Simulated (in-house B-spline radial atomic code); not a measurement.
# Lr⁹⁺: excited configurations

Aim: the energies of several excited configurations of Lr⁹⁺ above a reference configuration, each from its own self-consistent run.

Method: Dirac-Hartree-Fock, average of configuration, Fermi nucleus, basis-set limit. Code: in-house B-spline radial atomic code version 1.

**1. The atom as given**

```
element       : lawrencium (Z = 103)
charge        : +9
electrons     : 94
configuration : [Rn] 5f8
Hamiltonian   : Dirac-Coulomb
nucleus       : Fermi, rms radius 5.947 fm
```

The outer shells:

[Rn] 5f8
```
[Rn] core
5f [↑↓][↑ ][↑ ][↑ ][↑ ][↑ ][↑ ]
```

The boxes draw the filling by Hund's rule, which heavy ions in jj coupling don't follow; these runs average over all states of the configuration.

Input settings:

```ini
Z = 103
electrons = 94.0
configuration = [Rn] 5f8
hamiltonian = dirac
method = hf
spin_polarised = False
nucleus = fermi
rms_radius = 5.946506266393366
mass_number = 266
atomic_mass = 266.119874
speed_of_light = 137.035999084
```

The reference is known from an earlier run: -37685.201071 hartree in all. Up to eight levels, counted from the top:

```tsv
orbital	occupation	energy (eV)	<r> (bohr)
5p3/2	4	-485.82	0.6268
5d3/2	4	-347.37	0.6753
5d5/2	6	-328.67	0.6998
6s1/2	2	-223.30	1.095
6p1/2	2	-188.04	1.162
5f5/2	3.42857	-172.73	0.8371
5f7/2	4.57143	-169.34	0.8524
6p3/2	4	-159.25	1.324
```

**2. [Xe] 4f14 5d10 5f8 6s2 6p5 9s1**

Changes to the settings of step 1:

```diff
@@ -2,3 +2,3 @@
 electrons = 94.0
-configuration = [Rn] 5f8
+configuration = [Xe] 4f14 5d10 5f8 6s2 6p5 9s1
 hamiltonian = dirac
```

Results of the run (chosen fields of its result record, rounded):

```text
{
  "status": "converged",
  "iterations": 10,
  "energy [hartree]": {"total": -37680.550521, "kinetic": 49561.3448703, "nuclear": -99888.4610804, "coulomb": 13212.1872984, "exact_exchange": -565.621609149},
  "breit [hartree]": {"gaunt": 64.00521, "retardation": -6.634066, "frequency_dependence": -1.736632},
  "qed [hartree]": {"self_energy": 56.58303, "uehling": -17.09299, "wichmann_kroll": 1.019211},
  "recoil [hartree]": 0.04117833,
  "total_with_corrections [hartree]": -37584.3655691,
  "orbitals [hartree, bohr; first row names the columns]": [
    ["name", "occ", "eps", "<r>"],
    ["1s1/2", 2.0, -5672.6845, 0.011431],
    ["2s1/2", 2.0, -1121.2799, 0.04703],
    ["2p1/2", 2.0, -1085.2912, 0.037391],
    ["2p3/2", 4.0, -834.09287, 0.049205],
    ["3s1/2", 2.0, -301.29713, 0.12326],
    ["3p1/2", 2.0, -284.71104, 0.115],
    ["3p3/2", 4.0, -224.65107, 0.13601],
    ["3d3/2", 4.0, -199.19422, 0.11666],
    ["3d5/2", 6.0, -188.01437, 0.12264],
    ["4s1/2", 2.0, -88.22935, 0.26538],
    ["4p1/2", 2.0, -80.418266, 0.26208],
    ["4p3/2", 4.0, -63.703869, 0.30059],
    ["4d3/2", 4.0, -51.500483, 0.2937],
    ["4d5/2", 6.0, -48.572449, 0.30468],
    ["5s1/2", 2.0, -26.201744, 0.53674],
    ["5p1/2", 2.0, -22.812852, 0.55125],
    ["5p3/2", 4.0, -18.341866, 0.6274],
    ["4f5/2", 6.0, -32.506943, 0.28648],
    ["4f7/2", 8.0, -31.689995, 0.29168],
    ["5d3/2", 4.0, -13.252931, 0.67406],
    ["5d5/2", 6.0, -12.565335, 0.69842],
    ["5f5/2", 3.4286, -6.8196329, 0.83075],
    ["5f7/2", 4.5714, -6.6949746, 0.8455],
    ["6s1/2", 2.0, -8.5906888, 1.0861],
    ["6p1/2", 1.6667, -7.3217441, 1.1506],
    ["6p3/2", 3.3333, -6.2421782, 1.3058],
    ["9s1/2", 1.0, -1.5304945, 4.9518]
  ],
  "sum_r [bohr^k]": {"-1": 970.1797, "1": 43.60432, "2": 56.95835},
  "energy_minus_base [hartree]": 4.6505499,
  "energy_minus_base_with_corrections [hartree]": 4.64254243
}
```

Run time: 2.8 s. Hardware: 1 thread, shared host.

energy_minus_base is the energy less that of the reference run.

**3. Run with [Xe] 4f14 5d9 5f8 6s2 6p6 7g1**

Changes to the settings of step 2:

```diff
@@ -2,3 +2,3 @@
 electrons = 94.0
-configuration = [Xe] 4f14 5d10 5f8 6s2 6p5 9s1
+configuration = [Xe] 4f14 5d9 5f8 6s2 6p6 7g1
 hamiltonian = dirac
```

Main fields:

```text
{
  "status": "converged",
  "iterations": 10,
  "energy [hartree]": {"total": -37674.1384224, "kinetic": 49556.6513503, "nuclear": -99848.14108, "coulomb": 13181.6854175, "exact_exchange": -564.334110252},
  "breit [hartree]": {"gaunt": 64.00402, "retardation": -6.633637, "frequency_dependence": -1.737588},
  "qed [hartree]": {"self_energy": 56.58661, "uehling": -17.09373, "wichmann_kroll": 1.019263},
  "recoil [hartree]": 0.04118773,
  "total_with_corrections [hartree]": -37577.9522861,
  "orbitals [hartree, bohr; first row names the columns]": [
    ["name", "occ", "eps", "<r>"],
    ["1s1/2", 2.0, -5673.0924, 0.011431],
    ["2s1/2", 2.0, -1121.7061, 0.047029],
    ["2p1/2", 2.0, -1085.7174, 0.03739],
    ["2p3/2", 4.0, -834.51894, 0.049204],
    ["3s1/2", 2.0, -301.6959, 0.12326],
    ["3p1/2", 2.0, -285.11379, 0.11499],
    ["3p3/2", 4.0, -225.04711, 0.136],
    ["3d3/2", 4.0, -199.59345, 0.11666],
    ["3d5/2", 6.0, -188.41184, 0.12263],
    ["4s1/2", 2.0, -88.596619, 0.26535],
    ["4p1/2", 2.0, -80.78564, 0.26203],
    ["4p3/2", 4.0, -64.066225, 0.3005],
    ["4d3/2", 4.0, -51.85549, 0.29392],
    ["4d5/2", 6.0, -48.925857, 0.30492],
    ["5s1/2", 2.0, -26.481503, 0.53543],
    ["5p1/2", 2.0, -23.072015, 0.54912],
    ["5p3/2", 4.0, -18.566742, 0.62424],
    ["4f5/2", 6.0, -32.869092, 0.2863],
    ["4f7/2", 8.0, -32.051427, 0.29149],
    ["5d3/2", 3.6, -13.501816, 0.67064],
    ["5d5/2", 5.4, -12.806322, 0.69436],
    ["5f5/2", 3.4286, -6.9999162, 0.82094],
    ["5f7/2", 4.5714, -6.8692784, 0.83511],
    ["6s1/2", 2.0, -8.7635506, 1.0799],
    ["6p1/2", 2.0, -7.4379049, 1.1418],
    ["6p3/2", 4.0, -6.3256158, 1.2955],
    ["7g7/2", 0.44444, -1.1523398, 5.2999],
    ["7g9/2", 0.55556, -1.1520335, 5.3062]
  ],
  "sum_r [bohr^k]": {"-1": 969.7883, "1": 44.31414, "2": 63.46347},
  "energy_minus_base [hartree]": 11.0626485,
  "energy_minus_base_with_corrections [hartree]": 11.0558254
}
```

It took 3.1 s on 1 thread, shared host.

**4. Configuration [Xe] 4f14 5d10 5f8 6s2 6p5 10s1**

Changes to the settings of step 3:

```diff
@@ -2,3 +2,3 @@
 electrons = 94.0
-configuration = [Xe] 4f14 5d9 5f8 6s2 6p6 7g1
+configuration = [Xe] 4f14 5d10 5f8 6s2 6p5 10s1
 hamiltonian = dirac
```

Main fields:

```text
{
  "status": "converged",
  "iterations": 10,
  "energy [hartree]": {"total": -37680.125584, "kinetic": 49560.8023323, "nuclear": -99881.722657, "coulomb": 13206.40688, "exact_exchange": -565.612139257},
  "breit [hartree]": {"gaunt": 64.00488, "retardation": -6.634026, "frequency_dependence": -1.736648},
  "qed [hartree]": {"self_energy": 56.58258, "uehling": -17.09284, "wichmann_kroll": 1.019203},
  "recoil [hartree]": 0.04117779,
  "total_with_corrections [hartree]": -37583.9412578,
  "orbitals [hartree, bohr; first row names the columns]": [
    ["name", "occ", "eps", "<r>"],
    ["1s1/2", 2.0, -5672.7484, 0.011431],
    ["2s1/2", 2.0, -1121.3431, 0.04703],
    ["2p1/2", 2.0, -1085.3547, 0.037391],
    ["2p3/2", 4.0, -834.15617, 0.049205],
    ["3s1/2", 2.0, -301.35985, 0.12326],
    ["3p1/2", 2.0, -284.77394, 0.115],
    ["3p3/2", 4.0, -224.71391, 0.13601],
    ["3d3/2", 4.0, -199.25714, 0.11666],
    ["3d5/2", 6.0, -188.07727, 0.12264],
    ["4s1/2", 2.0, -88.291686, 0.26538],
    ["4p1/2", 2.0, -80.480802, 0.26208],
    ["4p3/2", 4.0, -63.766315, 0.30059],
    ["4d3/2", 4.0, -51.562981, 0.2937],
    ["4d5/2", 6.0, -48.634923, 0.30468],
    ["5s1/2", 2.0, -26.26326, 0.53674],
    ["5p1/2", 2.0, -22.874639, 0.55124],
    ["5p3/2", 4.0, -18.403408, 0.62738],
    ["4f5/2", 6.0, -32.56947, 0.28648],
    ["4f7/2", 8.0, -31.752514, 0.29167],
    ["5d3/2", 4.0, -13.31438, 0.67402],
    ["5d5/2", 6.0, -12.626699, 0.69838],
    ["5f5/2", 3.4286, -6.8805582, 0.83057],
    ["5f7/2", 4.5714, -6.7558457, 0.84531],
    ["6s1/2", 2.0, -8.6497444, 1.0861],
    ["6p1/2", 1.6667, -7.3809928, 1.1503],
    ["6p3/2", 3.3333, -6.3005111, 1.3053],
    ["10s1/2", 1.0, -1.1054883, 6.8278]
  ],
  "sum_r [bohr^k]": {"-1": 970.1143, "1": 45.47576, "2": 81.5098},
  "energy_minus_base [hartree]": 5.07548691,
  "energy_minus_base_with_corrections [hartree]": 5.06685371
}
```

Wall time 2.9 s (1 thread, shared host).

Radial density 4πr²n(r) and radial functions P(r) = rR(r):

```tsv
r (bohr)	4πr²n	5f7/2	6p3/2	10s1/2
0.00183	82.28	0.0000	0.0070	0.0303
0.00302	125.3	0.0000	0.0165	0.0350
0.00497	163.1	0.0000	0.0375	0.0345
0.00818	170.3	0.0001	0.0791	0.0226
0.0135	149.7	0.0008	0.1480	-0.0063
0.0222	167.8	0.0049	0.2182	-0.0426
0.0365	204.9	0.0247	0.1869	-0.0454
0.0601	168.0	0.1037	-0.0719	0.0250
0.0990	204.5	0.3237	-0.3080	0.0684
0.163	137.0	0.6284	0.1070	-0.0609
0.268	149.6	0.4751	0.3664	-0.0383
0.442	59.58	-0.5302	-0.5210	0.1347
0.728	43.41	-1.2162	-0.0187	-0.1502
1.20	14.44	-0.7235	1.0751	0.0471
1.97	1.199	-0.1372	0.4783	0.0989
3.25	0.02738	-0.0043	0.0265	-0.1571
5.35	0.01708	0.0000	0.0001	0.1307
8.81	0.1607	0.0000	0.0000	-0.4008
14.5	4.019e-05	0.0000	0.0000	-0.0063
23.9	2.154e-11	0.0000	0.0000	0.0000
```

On the record's full grid the radial density has clear maxima near r = 0.0064, 0.036, 0.099, 0.27, 4.2, 6.9 bohr.

**5. Run with [Xe] 4f14 5d10 5f8 6s2 6p5 9f1**

Changes to the settings of step 4:

```diff
@@ -2,3 +2,3 @@
 electrons = 94.0
-configuration = [Xe] 4f14 5d10 5f8 6s2 6p5 10s1
+configuration = [Xe] 4f14 5d10 5f8 6s2 6p5 9f1
 hamiltonian = dirac
```

Main fields:

```text
{
  "status": "converged",
  "iterations": 10,
  "energy [hartree]": {"total": -37679.9470015, "kinetic": 49560.406309, "nuclear": -99880.1940353, "coulomb": 13205.4523186, "exact_exchange": -565.611593765},
  "breit [hartree]": {"gaunt": 64.00421, "retardation": -6.633948, "frequency_dependence": -1.73666},
  "qed [hartree]": {"self_energy": 56.58179, "uehling": -17.09259, "wichmann_kroll": 1.019189},
  "recoil [hartree]": 0.04117768,
  "total_with_corrections [hartree]": -37583.763836,
  "orbitals [hartree, bohr; first row names the columns]": [
    ["name", "occ", "eps", "<r>"],
    ["1s1/2", 2.0, -5672.7607, 0.011431],
    ["2s1/2", 2.0, -1121.3536, 0.04703],
    ["2p1/2", 2.0, -1085.3657, 0.037391],
    ["2p3/2", 4.0, -834.16683, 0.049205],
    ["3s1/2", 2.0, -301.36927, 0.12326],
    ["3p1/2", 2.0, -284.78367, 0.115],
    ["3p3/2", 4.0, -224.72358, 0.13601],
    ["3d3/2", 4.0, -199.26694, 0.11666],
    ["3d5/2", 6.0, -188.08704, 0.12264],
    ["4s1/2", 2.0, -88.301179, 0.26538],
    ["4p1/2", 2.0, -80.490614, 0.26208],
    ["4p3/2", 4.0, -63.776197, 0.30059],
    ["4d3/2", 4.0, -51.572945, 0.2937],
    ["4d5/2", 6.0, -48.644902, 0.30468],
    ["5s1/2", 2.0, -26.273037, 0.53676],
    ["5p1/2", 2.0, -22.884981, 0.55125],
    ["5p3/2", 4.0, -18.413842, 0.62738],
    ["4f5/2", 6.0, -32.57948, 0.28648],
    ["4f7/2", 8.0, -31.762537, 0.29167],
    ["5d3/2", 4.0, -13.325063, 0.67402],
    ["5d5/2", 6.0, -12.63739, 0.69838],
    ["5f5/2", 3.4286, -6.8915295, 0.83053],
    ["5f7/2", 4.5714, -6.76683, 0.84526],
    ["6s1/2", 2.0, -8.65959, 1.0863],
    ["6p1/2", 1.6667, -7.3917617, 1.1503],
    ["6p3/2", 3.3333, -6.3114328, 1.3054],
    ["9f5/2", 0.42857, -0.92893877, 7.5242],
    ["9f7/2", 0.57143, -0.92539735, 7.5565]
  ],
  "sum_r [bohr^k]": {"-1": 970.0994, "1": 46.19107, "2": 93.58529},
  "energy_minus_base [hartree]": 5.25406933,
  "energy_minus_base_with_corrections [hartree]": 5.24427547
}
```

Run time: 3 s. Hardware: 1 thread, shared host.

**6. [Rn] 5f7 7g1**

Changes to the settings of step 5:

```diff
@@ -2,3 +2,3 @@
 electrons = 94.0
-configuration = [Xe] 4f14 5d10 5f8 6s2 6p5 9f1
+configuration = [Rn] 5f7 7g1
 hamiltonian = dirac
```

Main fields:

```text
{
  "status": "converged",
  "iterations": 10,
  "energy [hartree]": {"total": -37680.1624728, "kinetic": 49563.0258517, "nuclear": -99871.2792428, "coulomb": 13193.6586044, "exact_exchange": -565.567686058},
  "breit [hartree]": {"gaunt": 64.02146, "retardation": -6.636387, "frequency_dependence": -1.73762},
  "qed [hartree]": {"self_energy": 56.58592, "uehling": -17.09328, "wichmann_kroll": 1.019237},
  "recoil [hartree]": 0.04118176,
  "total_with_corrections [hartree]": -37583.9619598,
  "orbitals [hartree, bohr; first row names the columns]": [
    ["name", "occ", "eps", "<r>"],
    ["1s1/2", 2.0, -5672.8621, 0.011431],
    ["2s1/2", 2.0, -1121.4947, 0.04703],
    ["2p1/2", 2.0, -1085.4996, 0.037391],
    ["2p3/2", 4.0, -834.31098, 0.049206],
    ["3s1/2", 2.0, -301.54243, 0.12326],
    ["3p1/2", 2.0, -284.9556, 0.115],
    ["3p3/2", 4.0, -224.8965, 0.13601],
    ["3d3/2", 4.0, -199.43538, 0.11666],
    ["3d5/2", 6.0, -188.25669, 0.12263],
    ["4s1/2", 2.0, -88.464371, 0.26535],
    ["4p1/2", 2.0, -80.654497, 0.26203],
    ["4p3/2", 4.0, -63.935443, 0.30053],
    ["4d3/2", 4.0, -51.72974, 0.29365],
    ["4d5/2", 6.0, -48.800698, 0.30462],
    ["5s1/2", 2.0, -26.407853, 0.53604],
    ["5p1/2", 2.0, -23.013795, 0.54984],
    ["5p3/2", 4.0, -18.524068, 0.62506],
    ["4f5/2", 6.0, -32.734425, 0.28641],
    ["4f7/2", 8.0, -31.91702, 0.2916],
    ["5d3/2", 4.0, -13.408645, 0.67216],
    ["5d5/2", 6.0, -12.714661, 0.69611],
    ["6s1/2", 2.0, -8.737241, 1.082],
    ["6p1/2", 2.0, -7.4146057, 1.1443],
    ["6p3/2", 4.0, -6.308892, 1.2984],
    ["5f5/2", 3.0, -6.9671939, 0.82368],
    ["5f7/2", 4.0, -6.8387578, 0.83797],
    ["7g7/2", 0.44444, -1.1477562, 5.326],
    ["7g9/2", 0.55556, -1.1475404, 5.3318]
  ],
  "sum_r [bohr^k]": {"-1": 970.0129, "1": 44.25788, "2": 63.63936},
  "energy_minus_base [hartree]": 5.03859803,
  "energy_minus_base_with_corrections [hartree]": 5.04615171
}
```

It took 3.1 s on 1 thread, shared host.

**7. Run with [Xe] 4f14 5d9 5f8 6s2 6p6 10d1**

Changes to the settings of step 6:

```diff
@@ -2,3 +2,3 @@
 electrons = 94.0
-configuration = [Rn] 5f7 7g1
+configuration = [Xe] 4f14 5d9 5f8 6s2 6p6 10d1
 hamiltonian = dirac
```

Main fields:

```text
{
  "status": "converged",
  "iterations": 10,
  "energy [hartree]": {"total": -37673.8552704, "kinetic": 49556.4391412, "nuclear": -99837.6927852, "coulomb": 13171.7117664, "exact_exchange": -564.313392786},
  "breit [hartree]": {"gaunt": 64.00505, "retardation": -6.633793, "frequency_dependence": -1.737609},
  "qed [hartree]": {"self_energy": 56.58674, "uehling": -17.09375, "wichmann_kroll": 1.019265},
  "recoil [hartree]": 0.04118743,
  "total_with_corrections [hartree]": -37577.668181,
  "orbitals [hartree, bohr; first row names the columns]": [
    ["name", "occ", "eps", "<r>"],
    ["1s1/2", 2.0, -5673.1942, 0.011431],
    ["2s1/2", 2.0, -1121.809, 0.047029],
    ["2p1/2", 2.0, -1085.8201, 0.03739],
    ["2p3/2", 4.0, -834.62198, 0.049204],
    ["3s1/2", 2.0, -301.80128, 0.12326],
    ["3p1/2", 2.0, -285.21892, 0.11499],
    ["3p3/2", 4.0, -225.15289, 0.136],
    ["3d3/2", 4.0, -199.69863, 0.11666],
    ["3d5/2", 6.0, -188.51722, 0.12263],
    ["4s1/2", 2.0, -88.70572, 0.26535],
    ["4p1/2", 2.0, -80.894625, 0.26203],
    ["4p3/2", 4.0, -64.175897, 0.3005],
    ["4d3/2", 4.0, -51.964922, 0.29393],
    ["4d5/2", 6.0, -49.035484, 0.30493],
    ["5s1/2", 2.0, -26.593431, 0.53542],
    ["5p1/2", 2.0, -23.183727, 0.54909],
    ["5p3/2", 4.0, -18.677916, 0.62417],
    ["4f5/2", 6.0, -32.978109, 0.28631],
    ["4f7/2", 8.0, -32.160543, 0.29149],
    ["5d3/2", 3.6, -13.612, 0.67049],
    ["5d5/2", 5.4, -12.916229, 0.69417],
    ["5f5/2", 3.4286, -7.1065264, 0.82015],
    ["5f7/2", 4.5714, -6.9756622, 0.83426],
    ["6s1/2", 2.0, -8.8668202, 1.0789],
    ["6p1/2", 2.0, -7.5391512, 1.1404],
    ["6p3/2", 4.0, -6.4228841, 1.2934],
    ["10d3/2", 0.4, -0.87437752, 8.3412],
    ["10d5/2", 0.6, -0.86453101, 8.439]
  ],
  "sum_r [bohr^k]": {"-1": 969.6868, "1": 47.38919, "2": 109.1404},
  "energy_minus_base [hartree]": 11.3458004,
  "energy_minus_base_with_corrections [hartree]": 11.3399305
}
```

Wall time 3 s (1 thread, shared host).

**8. The excitation energies**

| net move | configuration | energy above the reference (eV) | with Breit, QED, recoil (eV) | largest <r> (bohr) |
| --- | --- | --- | --- | --- |
| 6p → 9s | [Xe] 4f14 5d10 5f8 6s2 6p5 9s1 | 126.55 | 126.33 | 4.95 |
| 5f → 7g | [Rn] 5f7 7g1 | 137.11 | 137.31 | 5.33 |
| 6p → 10s | [Xe] 4f14 5d10 5f8 6s2 6p5 10s1 | 138.11 | 137.88 | 6.83 |
| 6p → 9f | [Xe] 4f14 5d10 5f8 6s2 6p5 9f1 | 142.97 | 142.70 | 7.56 |
| 5d → 7g | [Xe] 4f14 5d9 5f8 6s2 6p6 7g1 | 301.03 | 300.84 | 5.31 |
| 5d → 10d | [Xe] 4f14 5d9 5f8 6s2 6p6 10d1 | 308.73 | 308.58 | 8.44 |

Quantum defects of the promoted electron, δ = n − ζ/√(−2ε) with ζ = 10 and ε its orbital energy in hartree:

| promotion | δ |
| --- | --- |
| 6p → 9s | 3.284 |
| 5f → 7g | 0.399 |
| 6p → 10s | 3.275 |
| 6p → 9f | 1.655 |
| 5d → 7g | 0.412 |
| 5d → 10d | 2.412 |

**Reading.** The energies run from 126.55 eV (6p → 9s) to 308.73 eV (5d → 10d). Koopmans' estimate of the ionisation threshold is 159.25 eV; 2 configurations exceed it by over 2 % and could autoionise. Of those tabulated, the defect is largest for 9s (3.28) and least for 7g (0.40): low angular momentum penetrates the core, high angular momentum stays outside it. Two partly filled shells share a symmetry and can mix in the average, which may lower the energy, for: 6p → 9f; 5d → 10d. These are averages over configurations, without correlation, not spectroscopic levels.
